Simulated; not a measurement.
# Na3PS4: relaxing cell and atoms

Aim: for Na3PS4, one run (relaxing cell and atoms).

Program: an electronic-structure code. Level of theory: DFT LDA, scalar-relativistic, plane waves, PAW. These are calculated values, not measurements.

**Experimental background.**

From “Room-Temperature All-solid-state Rechargeable Sodium-ion Batteries with a Cl-doped Na3PS4 Superionic Conductor”, 2016, pmc:5028709, for a bulk crystal of Na3PS4: lattice constant a 6.952 Å; lattice constant c 7.076 Å.

How close the calculation comes is told below.

## (1) Starting point

The structure is tetragonal, space group P-42_1c (No. 114). Conventional cell: a = 6.959 Å, b = 6.959 Å, c = 7.083 Å, α = 90.00°, β = 90.00°, γ = 90.00°. Around Na (site symmetry 2) lie 6 S at 2.81 to 3.06 Å. Na (site symmetry -4) is surrounded by 4 S at 2.90 Å. Around P (site symmetry -4) lie 4 S at 2.05 Å. S (site symmetry 1) has 1 P at 2.05 Å and 4 Na at 2.81 to 3.06 Å as nearest neighbours.

As a file:

```cif
data_structure
_symmetry_space_group_name_H-M 'P 1'
_symmetry_Int_Tables_number 1
_cell_length_a 6.9587
_cell_length_b 6.9587
_cell_length_c 7.0832
_cell_angle_alpha 90.000
_cell_angle_beta 90.000
_cell_angle_gamma 90.000
_cell_volume 342.99
loop_
_atom_site_label
_atom_site_type_symbol
_atom_site_fract_x
_atom_site_fract_y
_atom_site_fract_z
_atom_site_occupancy
Na1 Na 0.00000 0.50000 0.42810 1
Na2 Na 0.50000 0.00000 0.57190 1
Na3 Na 0.50000 0.00000 0.07190 1
Na4 Na 0.00000 0.50000 0.92810 1
Na5 Na 0.00000 0.00000 0.00000 1
Na6 Na 0.50000 0.50000 0.50000 1
P1 P 0.00000 0.00000 0.50000 1
P2 P 0.50000 0.50000 0.00000 1
S1 S 0.31409 0.34547 0.16605 1
S2 S 0.34547 0.68591 0.83395 1
S3 S 0.68591 0.65453 0.16605 1
S4 S 0.65453 0.31409 0.83395 1
S5 S 0.81409 0.15453 0.33395 1
S6 S 0.84547 0.81409 0.66605 1
S7 S 0.18591 0.84547 0.33395 1
S8 S 0.15453 0.18591 0.66605 1
```

The structure rests on an entry of the Crystallography Open Database; cell or positions may have been set otherwise for this series.

## (2) Relaxing cell and atoms: Na3PS4, no spin

The input, input.yaml:

```yaml
crystal:
  lattice:
    - [6.9587, 0.0, 0.0]
    - [0.0, 6.9587, 0.0]
    - [0.0, 0.0, 7.0832]
  atoms:
    - { symbol: Na, position: [0.0, 0.5, 0.4281] }
    - { symbol: Na, position: [0.5, 0.0, 0.5719] }
    - { symbol: Na, position: [0.5, 0.0, 0.0719] }
    - { symbol: Na, position: [0.0, 0.5, 0.9281] }
    - { symbol: Na, position: [0.0, 0.0, 0.0] }
    - { symbol: Na, position: [0.5, 0.5, 0.5] }
    - { symbol: P, position: [0.0, 0.0, 0.5] }
    - { symbol: P, position: [0.5, 0.5, 0.0] }
    - { symbol: S, position: [0.31409, 0.34547, 0.16605] }
    - { symbol: S, position: [0.34547, 0.68591, 0.83395] }
    - { symbol: S, position: [0.68591, 0.65453, 0.16605] }
    - { symbol: S, position: [0.65453, 0.31409, 0.83395] }
    - { symbol: S, position: [0.81409, 0.15453, 0.33395] }
    - { symbol: S, position: [0.84547, 0.81409, 0.66605] }
    - { symbol: S, position: [0.18591, 0.84547, 0.33395] }
    - { symbol: S, position: [0.15453, 0.18591, 0.66605] }
scf:
  occupations: { method: gaussian, width: 0.02 }
output:
  forces: true
  stress: true
  eigenvalues: true
  write_density: true
  write_potential: true
  elf: true
  volumetric_format: npy
kpoints:
  mp_grid: { grid: [4, 4, 4] }
hamiltonian:
  xc: lda
relax:
  f_tol: 0.01
  adjacent_minimum: "off"
  cell: { stress_tol: 0.05 }
```

On the command line:

```bash
dft run input.yaml --threads 4 --pin off --max-ram 12288MiB --backend cpu --events-out ev --progress --plain --runs-dir out
```

The log of the run:

```text
Warning: RAYON_NUM_THREADS=4 ignored (pool sized by the plan → 4); use --threads N
Engine: dft, aarch64-unknown-linux-gnu
Pseudopotentials: kind: paw
Pseudopotential: Na, paw, valence charge 9, recommended cutoff 420 eV (normal), Na.paw
Pseudopotential: P, paw, valence charge 5, recommended cutoff 420 eV (normal), P.paw
Pseudopotential: S, paw, valence charge 6, recommended cutoff 420 eV (normal), S.paw
Functional definition: SPW92
  exchange = slater_x
  correlation = pw_c
Crystal: 16 atoms, lattice volume = 342.993 Å³
Basis set: ecut = 420 eV, 6723 PW (Γ)
Bands: 72, of which v1, the nominal top of the filled ones, is band 56 counted from 1 (55 counted from 0)
Symmetry: 8 space group operations
Space group: P-421c (ITA 114), of the structure as read, at distance tolerance 7.0e-5 Å
k-points: 18 of 64 (time reversal used)
Non-local potential: Na, projectors of the file, l = 0: 3, l = 1: 2, l = 2: 1
Non-local potential: P, projectors of the file, l = 0: 2, l = 1: 2, l = 2: 2
Non-local potential: S, projectors of the file, l = 0: 2, l = 1: 2, l = 2: 2
PAW form: soft (Blöchl's): semilocal exchange-correlation on the pseudo side does not see the compensation charge
PAW frozen core: Na, regenerated for the run's functional, and the local potential with it (the file was generated under x = pbe(κ = 0.804, μ = 0.2195149727645171), c = pbe(β = 0.06672455060314922))
PAW frozen core: P, regenerated for the run's functional, and the local potential with it (the file was generated under x = pbe(κ = 0.804, μ = 0.2195149727645171), c = pbe(β = 0.06672455060314922))
PAW frozen core: S, regenerated for the run's functional, and the local potential with it (the file was generated under x = pbe(κ = 0.804, μ = 0.2195149727645171), c = pbe(β = 0.06672455060314922))
PAW one-centre angular grid: Na, 110 points (default); XC on 64 Gauss nodes
PAW one-centre angular grid: P, 110 points (default); XC on 64 Gauss nodes
PAW one-centre angular grid: S, 110 points (default); XC on 64 Gauss nodes
Initial density: superposition of atomic densities (neutral atoms: chi_scale 0, normalization atom), corrected by the library's trained network
Initial wavefunctions: pseudopotential atomic-orbital guess
Functional: x = slater, c = lda
SCF iter   1: F=—  HF=-17222.255424 eV  |F-HF|=—  |Δ(HF+E_count)|=         —  Δρ=6.41e-3  dr2=9.92e-2  ethr=1.77e-3  ⟨swp⟩=8.3  Hψ=5921  notcnv=0  defer=8
preconditioner: auto → Resta (q_TF=auto, 2.264 Å⁻¹)  ε∞=3.6  [insulator: Δε(μ)=2.092 eV  Ē_g=9.977 eV  σ=0.020 eV  W_gap=1.00  n_scr=80 (ndim 8)  ℏωp=16.0 eV  f_vac=0.009  D(μ)=0.00/eV (n_scr^D=0)  ε∞_Penn≈3.6]
SCF iter   2: F=—  HF=-17222.207695 eV  |F-HF|=—  |Δ(HF+E_count)|=   4.77e-2  Δρ=2.71e-3  dr2=2.11e-2  ethr=8.86e-5  ⟨swp⟩=2.0  Hψ=2545  notcnv=0  defer=151
SCF iter   3: F=—  HF=-17222.201654 eV  |F-HF|=—  |Δ(HF+E_count)|=   6.04e-3  Δρ=6.97e-4  dr2=1.90e-3  ethr=1.88e-5  ⟨swp⟩=2.5  Hψ=2164  notcnv=0  defer=151
SCF iter   4: F=—  HF=-17222.201276 eV  |F-HF|=—  |Δ(HF+E_count)|=   3.78e-4  Δρ=1.20e-4  dr2=8.09e-5  ethr=1.69e-6  ⟨swp⟩=2.0  Hψ=1463  notcnv=0  defer=151
SCF iter   5: F=—  HF=-17222.201503 eV  |F-HF|=—  |Δ(HF+E_count)|=   2.26e-4  Δρ=4.72e-5  dr2=1.20e-5  ethr=7.22e-8  ⟨swp⟩=3.2  Hψ=1919  notcnv=0  defer=151
SCF iter   6: F=—  HF=-17222.201503 eV  |F-HF|=—  |Δ(HF+E_count)|=   2.66e-7  Δρ=1.51e-5  dr2=8.54e-7  ethr=1.07e-8  ⟨swp⟩=2.1  Hψ=1538  notcnv=0  defer=151
SCF iter   7: F=-17222.201503 eV  HF=-17222.201503 eV  |F-HF|=1.61e-8  |Δ(HF+E_count)|=   2.68e-8  Δρ=3.80e-6  dr2=6.53e-8  ethr=8.93e-11  ⟨swp⟩=18.0  Hψ=10610  notcnv=0
SCF 1 converged in 7 iterations: F = -17222.201503 eV  dr2 = 6.53e-8
relax step   1: F+E_penalty+E_count = -17222.20150278 eV  Δ(F+E_penalty+E_count) = +0.000e0 eV  max|allowed force component| = 9.015e-2 eV/Å  Δτ_max = 0.0000 Å  P = -1.910 GPa  Ω = 342.993 Å³  (7 SCF iters, dr2 threshold 1.00e-7 eV, accepted)
[... 14 lines left out ...]
relax step   2: F+E_penalty+E_count = -17222.40901087 eV  Δ(F+E_penalty+E_count) = -2.075e-1 eV  max|allowed force component| = 1.319e-2 eV/Å  Δτ_max = 0.0509 Å  P = -0.430 GPa  Ω = 319.611 Å³  energy of the carried Pulay correction = +1.778e-3 eV  (6 SCF iters, dr2 threshold 1.60e-6 eV, accepted)
[... 10 lines left out ...]
relax step   3: F+E_penalty+E_count = -17222.41615135 eV  Δ(F+E_penalty+E_count) = -7.140e-3 eV  max|allowed force component| = 3.951e-3 eV/Å  Δτ_max = 0.0128 Å  P = +0.096 GPa  Ω = 314.136 Å³  energy of the carried Pulay correction = +2.212e-3 eV  (5 SCF iters, dr2 threshold 4.81e-7 eV, accepted)
[... 9 lines left out ...]
relax step   4: F+E_penalty+E_count = -17222.41636049 eV  Δ(F+E_penalty+E_count) = -2.091e-4 eV  max|allowed force component| = 1.054e-3 eV/Å  Δτ_max = 0.0018 Å  P = -0.000 GPa  Ω = 315.019 Å³  energy of the carried Pulay correction = +2.142e-3 eV  (5 SCF iters, dr2 threshold 2.98e-8 eV, accepted)
[... 10 lines left out ...]
relax step   5: F+E_penalty+E_count = -17222.41458532 eV  Δ(F+E_penalty+E_count) = +1.775e-3 eV  max|allowed force component| = 1.135e-3 eV/Å  Δτ_max = 0.0000 Å  P = -0.002 GPa  Ω = 315.019 Å³  stress off target by 8.55e-3 GPa  SCF on the basis re-selected at this cell (its energy is not comparable with the rows above)  (5 SCF iters)
basis re-selected at this cell: Δ(F+E_penalty+E_count) = +1.775e-3 eV, ΔP = -0.002 GPa vs the last step (what re-selecting the basis moved, of the pressure what is left beyond the Pulay correction that the steps carried, after the strain that the cell walked since its last selection, with what the two solves' SCF thresholds leave and, on support functions, any second-order correction that the steps lacked; it is no measure of the basis error at this ecutwfc). This SCF's stress stands 8.55e-3 GPa from its target on what of the cell is left free (relax.cell.stress_tol is 5.00e-2 GPa) and its largest allowed force component is 1.13e-3 eV/Å (relax.f_tol is 1.00e-2 eV/Å): within both
SCF converged after 5 iterations
Free energy (F): -17222.414585 eV
Harris-Foulkes:  -17222.414585 eV  (|F-HF|=5.82e-11)
Internal energy: -17222.414585 eV  (E = F + TS)
E sigma→0 (E₀):  -17222.414585 eV
Fermi energy:    5.500703 eV
--- Per-component energies (eV) ---
  E_band       = -1264.747041
  E_kinetic    = 1741.149174
  E_local      = -8810.341677  (includes V_loc(G=0)·N_el)
  E_nonlocal   = 1003.609447
  E_hartree    = 3117.766072
  E_xc         = -1129.780515
  E_vxc        = -1132.555105  (∫ρ·V_xc dr)
  E_paw        = -7098.170784  (= ΣΔE_a)
  E_vpaw       = -302.141432  (= ΣTr[D̂ρ^β])
  E_aug_tail   = -0.000063  (compensation charges beyond the density's cutoff)
  E_ewald      = -6048.951863
  E_core_change = 2.305623  (= ΣΔE_core)
  E_smearing   = -0.000000  (= −TS)
  E_closure    = -0.000000  (closes the sum)
  Σ components = -17222.414585   (vs F -17222.414585, Δ=0.00e0)
--- Forces (eV/Å), atoms counted from 1 ---
  atom   1  Na     0.00000000    -0.00000000     0.00005616
  atom   2  Na    -0.00000000    -0.00000000    -0.00005616
  atom   3  Na     0.00000000     0.00000000    -0.00005616
  atom   4  Na     0.00000000     0.00000000     0.00005616
  atom   5  Na     0.00000000    -0.00000000    -0.00000000
  atom   6  Na     0.00000000    -0.00000000    -0.00000000
  atom   7  P     -0.00000000     0.00000000     0.00000000
  atom   8  P     -0.00000000     0.00000000     0.00000000
  atom   9  S     -0.00113494     0.00092074    -0.00079298
  atom  10  S      0.00092074     0.00113494     0.00079298
  atom  11  S      0.00113494    -0.00092074    -0.00079298
  atom  12  S     -0.00092074    -0.00113494     0.00079298
  atom  13  S     -0.00113494    -0.00092074     0.00079298
  atom  14  S      0.00092074    -0.00113494    -0.00079298
  atom  15  S      0.00113494     0.00092074     0.00079298
  atom  16  S     -0.00092074     0.00113494    -0.00079298
  max |Σ_I F_I| component: 2.02e-17 eV/Å
--- Stress (GPa, compression-positive) ---
       -0.007939       0.000000      -0.000000
        0.000000      -0.007939      -0.000000
       -0.000000       0.000000       0.008554
  P = ⅓ Tr σ = -0.0024 GPa (-0.024 kbar)
--- Band table (eV; the first three rows and the last of 18) ---
  k-point 0: bands = ["-45.8917", "-45.8917", "-45.7277", "-45.7277", "-45.7255", "-45.7255", "-18.4190", "-18.4190", "-18.4179", "-18.4179", "-18.3921", "-18.3911", "-18.2781", "-18.2773", "-18.2535", "-18.2535", "-18.2491", "-18.2491", "-18.2358", "-18.2358", "-18.2337", "-18.2337", "-18.2301", "-18.2300", "-10.7365", "-10.4726", "-7.6880", "-7.6880", "-7.6833", "-7.4092", "-7.4092", "-7.3796", "-3.6388", "-2.8983", "-0.7012", "-0.6885", "-0.6885", "0.2671", "0.2671", "0.2771", "0.9483", "0.9588", "2.1161", "2.1418", "2.1418", "2.6564", "2.7228", "2.7228", "2.8381", "2.8960", "3.5702", "3.5702", "3.5711", "4.4752", "4.5222", "4.5222", "6.4790", "7.5249", "8.5956", "8.6253", "8.6253", "9.0599", "9.2810", "9.2890", "9.2890", "9.9019", "9.9457", "10.1419", "10.4328", "10.9846", "10.9846", "11.1893"]
[... 3 lines left out ...]
--- Relaxed structure (4 steps of the walk, 4 accepted, 1 SCFs on fresh bases) ---
  F+E_penalty+E_count = -17222.41458532 eV   max|allowed force component| = 1.135e-3 eV/Å   (the final SCF, on the basis selected at the relaxed cell)
  cell:  # Å, volume = 315.0190 Å³
    - [6.764605887628709, 2.1060372118213372e-33, 1.0814190820014362e-17]
    - [2.1060372118213372e-33, 6.764605887628709, -1.8188503193002456e-33]
    - [1.1007670458034654e-17, -1.8513918665364937e-33, 6.884173578499492]
  atoms:
    - { symbol: Na, position: [-1.8661112512593848e-20, 0.5, 0.4297600791496768] }
    - { symbol: Na, position: [0.5, 7.790263788390954e-20, 0.5702399208503232] }
    - { symbol: Na, position: [0.5, 7.790263788390956e-20, 0.07023992085032325] }
    - { symbol: Na, position: [-1.8661112512593463e-20, 0.5, 0.9297600791496771] }
    - { symbol: Na, position: [2.823970623291601e-20, 7.790263788390907e-20, -9.375336439001698e-20] }
    - { symbol: Na, position: [0.5, 0.5, 0.5] }
    - { symbol: P, position: [2.8239706232916936e-20, 7.79026378839077e-20, 0.5] }
    - { symbol: P, position: [0.5, 0.5, -9.375336439001772e-20] }
    - { symbol: S, position: [0.30699534961743824, 0.34300107592543694, 0.17062961670844734] }
    - { symbol: S, position: [0.34300107592543694, 0.6930046503825618, 0.8293703832915525] }
    - { symbol: S, position: [0.6930046503825618, 0.6569989240745631, 0.17062961670844734] }
    - { symbol: S, position: [0.6569989240745631, 0.30699534961743824, 0.8293703832915525] }
    - { symbol: S, position: [0.8069953496174384, 0.15699892407456306, 0.3293703832915528] }
    - { symbol: S, position: [0.8430010759254372, 0.8069953496174384, 0.6706296167084477] }
    - { symbol: S, position: [0.1930046503825617, 0.8430010759254372, 0.3293703832915528] }
    - { symbol: S, position: [0.15699892407456306, 0.1930046503825617, 0.6706296167084477] }
```

Run time: 1.7 min. Hardware: 4 threads of Arm Neoverse N1, shared host; peak memory 0.95 GiB.

Relaxation path:

| step | energy from step 1 (eV/cell) | largest force component (eV/Å) | pressure (GPa) | volume (Å³) |
| --- | --- | --- | --- | --- |
| 1 | 0.0000 | 0.0902 | -1.91 | 342.99 |
| 2 | -0.2075 | 0.0132 | -0.43 | 319.61 |
| 3 | -0.2146 | 0.0040 | 0.10 | 314.14 |
| 4 | -0.2149 | 0.0011 | 0.00 | 315.02 |
| 5 | -0.2131 | 0.0011 | 0.00 | 315.02 |

Step 1 is the start. Step 5 repeats the geometry before it on a plane-wave basis chosen anew for that cell, so its energy need not be comparable with the rows above.

|  | before | after | change |
| --- | --- | --- | --- |
| a (Å) | 6.959 | 6.765 | -2.8 % |
| b (Å) | 6.959 | 6.765 | -2.8 % |
| c (Å) | 7.083 | 6.884 | -2.8 % |
| volume (Å³/atom) | 21.44 | 19.69 | -8.2 % |
| shortest distance (Å) | 2.053 | 2.052 | 0.0 % |
| space group (0.01 Å) | P-42_1c | P-42_1c | same |

The run keeps the 8 symmetry operations of the start, so it could not have lowered the symmetry.

Density in a lattice plane of the grid's cell (edges 6.76 and 6.88 Å, at 0.000 of the third edge), which holds Na and P.

Values in e/Å³, 12 rows by 12 columns:
```
 2.90  0.40  0.04  0.02  0.02  0.04  0.07  0.04  0.02  0.02  0.04  0.40
 0.07  0.07  0.06  0.05  0.03  0.03  0.03  0.03  0.03  0.05  0.06  0.07
 0.10  0.13  0.14  0.10  0.05  0.03  0.03  0.03  0.05  0.10  0.14  0.13
 0.31  0.29  0.23  0.13  0.07  0.26  1.57  0.26  0.07  0.13  0.23  0.29
 0.58  0.61  0.28  0.11  0.08  2.96 19.11  2.96  0.08  0.11  0.28  0.61
 0.05  0.60  0.33  0.12  0.07  0.75  5.97  0.75  0.07  0.12  0.33  0.60
 0.58  0.71  0.42  0.23  0.10  0.06  0.09  0.06  0.10  0.23  0.42  0.71
 0.31  0.36  0.42  0.33  0.14  0.05  0.02  0.05  0.14  0.33  0.42  0.36
 0.10  0.16  0.27  0.24  0.11  0.04  0.04  0.04  0.11  0.24  0.27  0.16
 0.07  0.08  0.10  0.09  0.06  0.26  1.49  0.26  0.06  0.09  0.10  0.08
 2.90  0.40  0.05  0.03  0.06  3.07 19.65  3.07  0.06  0.03  0.05  0.40
20.66  3.31  0.06  0.02  0.04  0.64  5.41  0.64  0.04  0.02  0.06  3.31
```
Columns run along the first of these edges and rows up along the second, over one cell in 12 and 12 even steps from the bottom left corner. Atoms in the plane (fractional): Na at (0.50, 0.57), Na at (0.50, 0.07), Na at (0.00, 1.00), P at (0.00, 0.50).

ELF in the same plane.

Ten even steps from ' ' (0.01) to '@' (0.80):
```
++####::              ::==::              ::####
**++::                                      ::++
        ......                      ......      
    ..--====::..                  ..::====--..  
....--++****==::..              ..::==****++--..
::--==++**##**--..    ..::..    ..--**##**++==--
++**********++--    ==######==    --++**********
**##%%##++==--..  ::##**--**##::  ..--==++##%%##
  ::**##==::..    ::##++::++##::    ..::==##**::
    ==##++::..      ++######++      ..::++##==  
  ::%%%%**====--..    ::==::    ..--====**%%%%::
**%%@@@@########**::          ::**########@@@@%%
++**##%%%%%%@@@@%%++::      ::++%%@@@@%%%%%%##**
::--++##%%@@@@@@%%++..      ..++%%@@@@@@%%##++--
..::==##@@@@@@%%**::          ::**%%@@@@@@##==::
    ::**%%%%##++::    ..::..    ::++##%%%%**::  
      ..--++--..    ==######==    ..--++--..    
**==::    ....    ::##**--**##::    ....    ::==
++##**::          --##++::++##--          ::**##
..==##==          ..**######**..          ==##==
```
Columns run along the first of these edges and rows up along the second, over one cell in 24 and 20 even steps from the bottom left corner. Atoms in the plane (fractional): Na at (0.50, 0.57), Na at (0.50, 0.07), Na at (0.00, 1.00), P at (0.00, 0.50).

Both are smooth fields of the valence electrons: close to the nuclei they are not physical.

Outside the cores ELF peaks at 0.92 on the S–Na line, 0.9 Å from S; 0.92 in the shell around S, 0.8 Å from S; 0.92 beside S, off the lines to its neighbours, 0.9 Å from S.

## (3) Summary of results

```
step  volume (Å³/atom)  pressure (GPa)  energy (eV)  gap on the mesh (eV)     time
   2             19.69             0.0   -17222.415                  1.96  1.7 min
```

| quantity | value |
| --- | --- |
| relaxed cell, step 2 | a = 6.765 Å, b = 6.765 Å, c = 6.884 Å, α = 90.00°, β = 90.00°, γ = 90.00° |

In words: Against the measured lattice constant a of Na3PS4, 6.952 Å (quoted in “Room-Temperature All-solid-state Rechargeable Sodium-ion Batteries with a Cl-doped Na3PS4 Superionic Conductor”, 2016, pmc:5028709), the calculated 6.765 Å is off by -2.7 %. Against the measured lattice constant c of Na3PS4, 7.076 Å (quoted in “Room-Temperature All-solid-state Rechargeable Sodium-ion Batteries with a Cl-doped Na3PS4 Superionic Conductor”, 2016, pmc:5028709), the calculated 6.884 Å is off by -2.7 %. That is the cell relaxed with LDA, without thermal expansion or zero-point motion.

These are semilocal Kohn-Sham gaps, which aren't the measured quantity. Such gaps usually fall short of the measured ones.
